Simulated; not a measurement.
# The first electron to leave Th¹⁰⁺

Th¹⁰⁺ stands in [Hg]. From which sub-shell is an electron easiest to take? Each removal is a run of its own. The parent's configuration is the lowest that an earlier search found at this level.

Method: Dirac Kohn-Sham, BLYP, spin-unpolarised, spherical densities, finite nucleus. Code: a radial shooting solver on a logarithmic mesh, Libxc functionals.

5 further runs of the same task are left out: 5 set aside as unsound or not needed.

**1. Starting point**

| Property | Result |
| --- | --- |
| element | thorium (Z = 90) |
| charge | +10 |
| electrons | 80 |
| configuration | [Hg] |
| nuclear rms radius | 5.7848 fm |

In the logs a row gives level, spin channel, occupation and eigenvalue; Etot, Ekin, Encl (electron-nucleus), Eh (Hartree) and Exc are energies, all in hartree; err is the last residual, it the number of iterations.

A shell typed twice in an input gives the lower j, then the higher j.

**2. The parent, Th¹⁰⁺**

From an earlier run at this level the parent has E = -26500.383696 hartree and these outer levels (eV):

```
level  occupation  energy (eV)
4f5/2           6      -462.83
4f7/2           8      -453.25
5s1/2           2      -409.06
5p1/2           2      -351.85
5p3/2           4      -304.67
5d3/2           4      -219.85
5d5/2           6      -212.69
6s1/2           2      -161.07
```

**3. Remove 6s1/2: [Xe] 4f14 5d10 6s1**

The run's settings:

```text
Z 90
configuration [Xe] 4f14 5d10 6s1
relativity Dirac
functional b88,lyp
spin unpolarised
j_filling energy
nucleus finite rms 5.7848 fm
c 137.035999084
```

What it wrote:

```text
1s1/2   1   2.0000       -4036.08206514
2s1/2   1   2.0000        -752.23303091
2p1/2   1   2.0000        -725.74459283
2p3/2   1   4.0000        -599.55809590
3s1/2   1   2.0000        -192.63633010
3p1/2   1   2.0000        -180.44612648
3p3/2   1   4.0000        -151.54430055
3d3/2   1   4.0000        -131.81916709
3d5/2   1   6.0000        -125.88601918
4s1/2   1   2.0000         -52.52071594
4p1/2   1   2.0000         -47.03731381
4p3/2   1   4.0000         -39.58083652
4d3/2   1   4.0000         -30.72972136
4d5/2   1   6.0000         -29.34911934
4f5/2   1   6.0000         -17.73882846
4f7/2   1   8.0000         -17.38622095
5s1/2   1   2.0000         -15.74003716
5p1/2   1   2.0000         -13.63496845
5p3/2   1   4.0000         -11.89309018
5d3/2   1   4.0000          -8.76313524
5d5/2   1   6.0000          -8.49621822
6s1/2   1   1.0000          -6.50891088
Etot -26494.170461736237
Ekin 32042.465828101747
Encl -67552.62010594126
Eh 9471.556554704297
Exc -455.5727386010252
err 5.3075847361102895e-09
it 15
```

E − E(parent) = 169.07 eV.

**4. Remove 5d5/2: [Xe] 4f14 5d(3/2: 4, 5/2: 5) 6s2**

Settings, as their differences from step 3:

```diff
@@ -1,3 +1,3 @@
 Z 90
-configuration [Xe] 4f14 5d10 6s1
+configuration [Xe] 4f14 5d4 5d5 6s2
 relativity Dirac
```

What it wrote:

```text
1s1/2   1   2.0000       -4036.35406433
2s1/2   1   2.0000        -752.52648587
2p1/2   1   2.0000        -726.03663001
2p3/2   1   4.0000        -599.85196465
3s1/2   1   2.0000        -192.91732755
3p1/2   1   2.0000        -180.72806288
3p3/2   1   4.0000        -151.82447062
3d3/2   1   4.0000        -132.10348936
3d5/2   1   6.0000        -126.16960186
4s1/2   1   2.0000         -52.78690071
4p1/2   1   2.0000         -47.30366844
4p3/2   1   4.0000         -39.84458121
4d3/2   1   4.0000         -30.99404013
4d5/2   1   6.0000         -29.61260144
4f5/2   1   6.0000         -18.00201057
4f7/2   1   8.0000         -17.64894115
5s1/2   1   2.0000         -15.96363823
5p1/2   1   2.0000         -13.85233289
5p3/2   1   4.0000         -12.09389163
5d3/2   1   4.0000          -8.94464551
5d5/2   1   5.0000          -8.67244576
6s1/2   1   2.0000          -6.60112313
Etot -26492.141105898427
Ekin 32042.6630803254
Encl -67531.18873334944
Eh 9451.455413550157
Exc -455.07086642454794
err 5.48927910257701e-09
it 15
```

E − E(parent) = 224.29 eV.

**5. Remove 5d3/2: [Xe] 4f14 5d(3/2: 3, 5/2: 6) 6s2**

Settings, as their differences from step 4:

```diff
@@ -1,3 +1,3 @@
 Z 90
-configuration [Xe] 4f14 5d4 5d5 6s2
+configuration [Xe] 4f14 5d3 5d6 6s2
 relativity Dirac
```

What it wrote:

```text
1s1/2   1   2.0000       -4036.38160703
2s1/2   1   2.0000        -752.55061678
2p1/2   1   2.0000        -726.06187723
2p3/2   1   4.0000        -599.87632881
3s1/2   1   2.0000        -192.93762487
3p1/2   1   2.0000        -180.74853445
3p3/2   1   4.0000        -151.84468879
3d3/2   1   4.0000        -132.12384667
3d5/2   1   6.0000        -126.18982448
4s1/2   1   2.0000         -52.80548632
4p1/2   1   2.0000         -47.32227400
4p3/2   1   4.0000         -39.86297999
4d3/2   1   4.0000         -31.01237751
4d5/2   1   6.0000         -29.63084275
4f5/2   1   6.0000         -18.02005845
4f7/2   1   8.0000         -17.66693917
5s1/2   1   2.0000         -15.97666453
5p1/2   1   2.0000         -13.86476999
5p3/2   1   4.0000         -12.10475746
5d3/2   1   3.0000          -8.95395744
5d5/2   1   6.0000          -8.68133363
6s1/2   1   2.0000          -6.60471123
Etot -26491.868694085486
Ekin 32041.843707187814
Encl -67528.73440166307
Eh 9450.062521958505
Exc -455.0405215687373
err 5.494495655716585e-09
it 15
```

E − E(parent) = 231.70 eV.

**6. Remove 5p3/2: [Kr] 4d10 4f14 5s2 5p(1/2: 2, 3/2: 3) 5d10 6s2**

Settings, as their differences from step 5:

```diff
@@ -1,3 +1,3 @@
 Z 90
-configuration [Xe] 4f14 5d3 5d6 6s2
+configuration [Kr] 4d10 4f14 5s2 5p2 5p3 5d10 6s2
 relativity Dirac
```

What it wrote:

```text
1s1/2   1   2.0000       -4036.49997953
2s1/2   1   2.0000        -752.62575922
2p1/2   1   2.0000        -726.14387696
2p3/2   1   4.0000        -599.95226702
3s1/2   1   2.0000        -193.00963637
3p1/2   1   2.0000        -180.82118041
3p3/2   1   4.0000        -151.91697438
3d3/2   1   4.0000        -132.19352890
3d5/2   1   6.0000        -126.25957599
4s1/2   1   2.0000         -52.87663203
4p1/2   1   2.0000         -47.39352839
4p3/2   1   4.0000         -39.93339046
4d3/2   1   4.0000         -31.08202696
4d5/2   1   6.0000         -29.70016737
4f5/2   1   6.0000         -18.08913184
4f7/2   1   8.0000         -17.73584844
5s1/2   1   2.0000         -16.02420382
5p1/2   1   2.0000         -13.91007637
5p3/2   1   3.0000         -12.14408144
5d3/2   1   4.0000          -8.98747259
5d5/2   1   6.0000          -8.71330559
6s1/2   1   2.0000          -6.61756742
Etot -26488.71498209499
Ekin 32038.466619926465
Encl -67517.28838604369
Eh 9445.002948139489
Exc -454.8961641172532
err 5.487951735306192e-09
it 15
```

E − E(parent) = 317.52 eV.

**7. Summary of results**

```
        case                             final configuration  Δ-SCF (eV)  −ε of the level emptied (eV)
remove 6s1/2                              [Xe] 4f14 5d10 6s1      169.07                        161.07
remove 5d5/2                [Xe] 4f14 5d(3/2: 4, 5/2: 5) 6s2      224.29                        212.69
remove 5d3/2                [Xe] 4f14 5d(3/2: 3, 5/2: 6) 6s2      231.70                        219.85
remove 5p3/2  [Kr] 4d10 4f14 5s2 5p(1/2: 2, 3/2: 3) 5d10 6s2      317.52                        304.67
```

The 6s1/2 electron leaves first, at 169.07 eV; the next cheapest, 5d5/2, costs 224.29 eV. 6s1/2 is also the highest occupied level of the parent. NIST lists 165 eV (theoretical), between the same two configurations. Spin polarisation and multiplet splitting are left out, so open shells lie too high by an amount that depends on their filling.

Time and hardware: 5 timed runs behind this took 0.22 to 0.26 s of wall time each (median 0.25 s), on one thread (processor not recorded).
